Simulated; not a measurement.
# Br⁺ in [Ar] 3d10 4s2 4p4: an all-electron calculation

What are the levels of the bromine ion Br+, how large are its shells, and how does its energy divide?

Program: a radial shooting solver on a logarithmic mesh, Libxc functionals. Level of theory: scalar-relativistic Kohn-Sham, AM05, spin-polarised, spherical densities, point nucleus; open shells are filled with parallel spins first. These are calculated values, not measurements, unless marked.

**Experimental background.**

From NIST: ionisation energy of Br⁺ 21.591 eV.

The runs below are set against these values where they give the same quantity.

## 1. What is computed

- element: bromine (Z = 35)
- charge: +1
- electrons: 34
- configuration: [Ar] 3d10 4s2 4p4

The outer shells:

Br⁺
```
[Ar] core
3d [↑↓][↑↓][↑↓][↑↓][↑↓]
4s [↑↓]
4p [↑↓][↑ ][↑ ]
```

In the logs a row gives level, spin channel, occupation and eigenvalue; Etot, Ekin, Encl (electron-nucleus), Eh (Hartree) and Exc are energies, all in hartree; err is the last residual, it the number of iterations.

## 2. The calculation

Input:

```text
Z 35
configuration [Ar] 3d10 4s2 4p4
relativity scalar-relativistic
functional am05,am05
spin polarised
nucleus point
c 137.035999084
```

The log of the run:

```text
1s      1   1.0000        -489.08987503
2s      1   1.0000         -64.01348611
2p      1   3.0000         -56.54204024
3s      1   1.0000          -9.13189482
3p      1   3.0000          -6.77363134
3d      1   5.0000          -2.86606045
4s      1   1.0000          -1.14376044
4p      1   3.0000          -0.66793112
1s      2   1.0000        -489.08465530
2s      2   1.0000         -64.01022987
2p      2   3.0000         -56.53702599
3s      2   1.0000          -9.12601430
3p      2   3.0000          -6.76678463
3d      2   5.0000          -2.85655987
4s      2   1.0000          -1.07669942
4p      2   1.0000          -0.60347339
Etot -2602.8597396346604
Ekin 2658.500335018877
Encl -6266.263402418052
Eh 1093.535157234301
Exc -88.63182946978691
err 2.321350381536094e-09
it 15
```

## 3. Orbitals and density

Radial moments (bohr):

```
  level  occupation  energy (eV)      <r>  outermost maximum (interpolated)  90 % within  nodes
  1s up           1     -13308.8  0.04279                            0.0279       0.0765      0
1s down           1     -13308.7  0.04279                            0.0279       0.0765      0
  2s up           1      -1741.9   0.1898                             0.159        0.293      1
2s down           1      -1741.8   0.1898                             0.159        0.293      1
  2p up           3      -1538.6   0.1656                             0.127        0.270      0
2p down           3      -1538.5   0.1656                             0.127        0.270      0
  3s up           1      -248.49   0.5523                             0.485        0.823      2
3s down           1      -248.33   0.5521                             0.485        0.822      2
  3p up           3      -184.32   0.5648                             0.481        0.863      1
3p down           3      -184.13   0.5644                             0.481        0.862      1
  3d up           5      -77.989   0.5909                             0.430        0.975      0
3d down           5      -77.731   0.5889                             0.430        0.970      0
  4s up           1      -31.123    1.632                              1.41         2.41      3
4s down           1      -29.298    1.635                              1.40         2.43      3
  4p up           3      -18.175    1.944                              1.62         2.93      2
4p down           1      -16.421    1.977                              1.63         3.01      2
```

Radial density 4πr²ρ:

```
r (bohr)  4πr²ρ (e/bohr)
 0.00165           1.105
 0.00246           2.262
 0.00367           4.504
 0.00548           8.603
 0.00823           15.62
  0.0123           25.53
  0.0183           36.47
  0.0273           43.11
  0.0411           40.59
  0.0613           35.62
  0.0915           42.67
   0.136           51.55
   0.205           37.60
   0.306           28.50
   0.457           34.99
   0.681           21.53
    1.02           6.970
    1.53           4.452
    2.28           2.210
    3.40          0.3746
    5.12         0.01520
```

Slater integrals of the outer shells (eV):

```
integral  shells   value
      F0  4p, 4p  12.640
      F2  4p, 4p   6.612
      F0  4p, 4s  13.666
      G1  4p, 4s   9.050
      F0  4p, 3d  16.495
      F2  4p, 3d   3.354
      G1  4p, 3d   1.129
      G3  4p, 3d   1.033
      F0  4s, 4s  15.026
      F0  4s, 3d  19.187
```

X-ray form factor f at sin θ/λ (1/Å): 0.05: 33.44, 0.15: 29.90, 0.25: 25.72, 0.4: 20.86, 0.6: 15.91, 1: 9.28, 1.5: 6.22.

## 4. Results

```
                        quantity                     value
                    total energy       -2602.85974 hartree
exchange-correlation share of it                    3.41 %
                            −T/E                    1.0214
          highest occupied level       4p down, -16.421 eV
    most extended occupied level  4p down, <r> = 1.98 bohr
 radius at density 0.001 e/bohr³                 3.80 bohr
    maxima of the radial density                         3
         ionisation energy, NIST          21.591 (exp.) eV
```

What this shows: The radial density shows 3 maxima for 4 occupied principal shells; where shells overlap, one shows as a shoulder or not at all. Relativity lifts −T/E to 1.021. The top level binds by 16.421 eV, 76 % of the NIST ionisation energy of 21.591 eV; the potential of a semilocal functional falls off too fast, so its top eigenvalue is too shallow. Open shells are spherical and high-spin; term and fine-structure splittings are not resolved.

Timing: the run behind this needed 0.21 s of wall time on one thread (processor not recorded).
